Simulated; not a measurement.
# Al2O3: Si on a Al site

What does Si on a Al site do to the electrons of Al2O3? The defect is relaxed in a supercell and its densities are compared with the perfect crystal's.

Computed with an electronic-structure code (DFT PBE, scalar-relativistic, plane waves, PAW, unless a step's input says otherwise).

## 1. The system as given

The structure is trigonal, space group R-3c (No. 167). Conventional cell: a = 4.761 Å, b = 4.761 Å, c = 12.996 Å, α = 90.00°, β = 90.00°, γ = 120.00°. Al (site symmetry 3) is surrounded by 6 O at 1.85 to 1.97 Å. Around O (site symmetry 2) lie 4 Al at 1.85 to 1.97 Å.

As a file:

```
CELL_PARAMETERS angstrom
-4.76050 -2.74848 4.33187
4.76050 -2.74848 4.33187
0.00000 5.49695 4.33187
ATOMIC_POSITIONS crystal
Al 0.35216 0.35216 0.35216
Al 0.85216 0.85216 0.35216
Al 0.85216 0.35216 0.85216
Al 0.35216 0.85216 0.85216
Al 0.14784 0.14784 0.14784
Al 0.64784 0.64784 0.14784
Al 0.64784 0.14784 0.64784
Al 0.14784 0.64784 0.64784
Al 0.64784 0.14784 0.14784
Al 0.14784 0.64784 0.14784
Al 0.14784 0.14784 0.64784
Al 0.64784 0.64784 0.64784
Al 0.85216 0.35216 0.35216
Al 0.35216 0.85216 0.35216
Al 0.35216 0.35216 0.85216
Al 0.85216 0.85216 0.85216
O 0.09666 0.40334 0.25000
O 0.59666 0.90334 0.25000
O 0.59666 0.40334 0.75000
O 0.09666 0.90334 0.75000
O 0.25000 0.09666 0.40334
O 0.75000 0.59666 0.40334
O 0.75000 0.09666 0.90334
O 0.25000 0.59666 0.90334
O 0.40334 0.25000 0.09666
O 0.90334 0.75000 0.09666
O 0.90334 0.25000 0.59666
O 0.40334 0.75000 0.59666
O 0.90334 0.09666 0.25000
O 0.40334 0.59666 0.25000
O 0.40334 0.09666 0.75000
O 0.90334 0.59666 0.75000
O 0.75000 0.40334 0.09666
O 0.25000 0.90334 0.09666
O 0.25000 0.40334 0.59666
O 0.75000 0.90334 0.59666
O 0.59666 0.25000 0.40334
O 0.09666 0.75000 0.40334
O 0.09666 0.25000 0.90334
O 0.59666 0.75000 0.90334
```

The runs take a perfect supercell of 40 atoms; the defect goes to fractional position (0.352, 0.352, 0.352).

## 2. The perfect supercell

The input, input.yaml:

```yaml
crystal:
  lattice:
    - [-4.7605, -2.748476, 4.331867]
    - [4.7605, -2.748476, 4.331867]
    - [0.0, 5.496952, 4.331867]
  atoms:
    - { symbol: Al, position: [0.35216, 0.35216, 0.35216] }
    - { symbol: Al, position: [0.85216, 0.85216, 0.35216] }
    - { symbol: Al, position: [0.85216, 0.35216, 0.85216] }
    - { symbol: Al, position: [0.35216, 0.85216, 0.85216] }
    - { symbol: Al, position: [0.14784, 0.14784, 0.14784] }
    - { symbol: Al, position: [0.64784, 0.64784, 0.14784] }
    - { symbol: Al, position: [0.64784, 0.14784, 0.64784] }
    - { symbol: Al, position: [0.14784, 0.64784, 0.64784] }
    - { symbol: Al, position: [0.64784, 0.14784, 0.14784] }
    - { symbol: Al, position: [0.14784, 0.64784, 0.14784] }
    - { symbol: Al, position: [0.14784, 0.14784, 0.64784] }
    - { symbol: Al, position: [0.64784, 0.64784, 0.64784] }
    - { symbol: Al, position: [0.85216, 0.35216, 0.35216] }
    - { symbol: Al, position: [0.35216, 0.85216, 0.35216] }
    - { symbol: Al, position: [0.35216, 0.35216, 0.85216] }
    - { symbol: Al, position: [0.85216, 0.85216, 0.85216] }
    - { symbol: O, position: [0.09666, 0.40334, 0.25] }
    - { symbol: O, position: [0.59666, 0.90334, 0.25] }
    - { symbol: O, position: [0.59666, 0.40334, 0.75] }
    - { symbol: O, position: [0.09666, 0.90334, 0.75] }
    - { symbol: O, position: [0.25, 0.09666, 0.40334] }
    - { symbol: O, position: [0.75, 0.59666, 0.40334] }
    - { symbol: O, position: [0.75, 0.09666, 0.90334] }
    - { symbol: O, position: [0.25, 0.59666, 0.90334] }
    - { symbol: O, position: [0.40334, 0.25, 0.09666] }
    - { symbol: O, position: [0.90334, 0.75, 0.09666] }
    - { symbol: O, position: [0.90334, 0.25, 0.59666] }
    - { symbol: O, position: [0.40334, 0.75, 0.59666] }
    - { symbol: O, position: [0.90334, 0.09666, 0.25] }
    - { symbol: O, position: [0.40334, 0.59666, 0.25] }
    - { symbol: O, position: [0.40334, 0.09666, 0.75] }
    - { symbol: O, position: [0.90334, 0.59666, 0.75] }
    - { symbol: O, position: [0.75, 0.40334, 0.09666] }
    - { symbol: O, position: [0.25, 0.90334, 0.09666] }
    - { symbol: O, position: [0.25, 0.40334, 0.59666] }
    - { symbol: O, position: [0.75, 0.90334, 0.59666] }
    - { symbol: O, position: [0.59666, 0.25, 0.40334] }
    - { symbol: O, position: [0.09666, 0.75, 0.40334] }
    - { symbol: O, position: [0.09666, 0.25, 0.90334] }
    - { symbol: O, position: [0.59666, 0.75, 0.90334] }
basis:
  ecutwfc: 420
  fft_grid_basis: typed
kpoints:
  mp_grid: { grid: [3, 3, 3] }
hamiltonian:
  xc: pbe
  pseudopotentials: { kind: paw }
scf:
  occupations: { method: gaussian, width: 0.05 }
output:
  forces: true
  stress: false
  eigenvalues: true
  bader: false
  write_density: true
  volumetric_format: npy
```

Run with:

```console
dft run input.yaml --threads 4 --pin off --max-ram 10240MiB --backend cpu --events-out ev --progress --plain --runs-dir out
```

The log of the run, shortened:

```text
Warning: RAYON_NUM_THREADS=4 ignored (pool sized by the plan → 4); use --threads N
[...]
Pseudopotentials: kind: paw
Pseudopotential: Al, paw, valence charge 3, recommended cutoff 420 eV (normal), Al.paw
Pseudopotential: O, paw, valence charge 6, recommended cutoff 420 eV (normal), O.paw
Functional definition: PBE
[...]
Crystal: 40 atoms, lattice volume = 340.072 Å³
Basis set: ecut = 420 eV, 6681 PW (Γ), exchange–correlation on 96×96×96 points (8 copies of the dense FFT grid, shifted against one another)
Bands: 136, of which v1, the nominal top of the filled ones, is band 96 counted from 1 (95 counted from 0)
Symmetry: 48 space group operations
Space group: R-3c (ITA 167), of the structure as read, at distance tolerance 7.0e-5 Å
[...]
SCF iter   6: F=-22278.201977 eV  HF=-22278.201977 eV  |F-HF|=5.48e-9  |Δ(HF+E_count)|=   9.97e-8  Δρ=1.99e-6  dr2=7.92e-9  ethr=5.21e-11  ⟨swp⟩=10.8  Hψ=2890  notcnv=0
[...]
SCF converged after 6 iterations
Free energy (F): -22278.201977 eV
[...]
E sigma→0 (E₀):  -22278.201977 eV
Fermi energy:    10.859325 eV
[...]
--- Forces (eV/Å), atoms counted from 1 ---
  atom   1  Al    -0.00000000    -0.00000000    -0.02897938
  atom   2  Al    -0.00000000     0.00000000    -0.02897938
  atom   3  Al    -0.00000000     0.00000000    -0.02897938
  atom   4  Al    -0.00000000    -0.00000000    -0.02897938
  atom   5  Al     0.00000000    -0.00000000     0.02897938
  atom   6  Al     0.00000000    -0.00000000     0.02897938
  atom   7  Al    -0.00000000    -0.00000000     0.02897938
  atom   8  Al     0.00000000    -0.00000000     0.02897938
[...]
--- Band table (eV; the first three rows and the last of 6) ---
[...]
```

It took 4.6 s on 4 threads of Intel Xeon Platinum 8488C (Sapphire Rapids), shared host; peak memory 1.4 GiB.

[end of part 1 of 3]
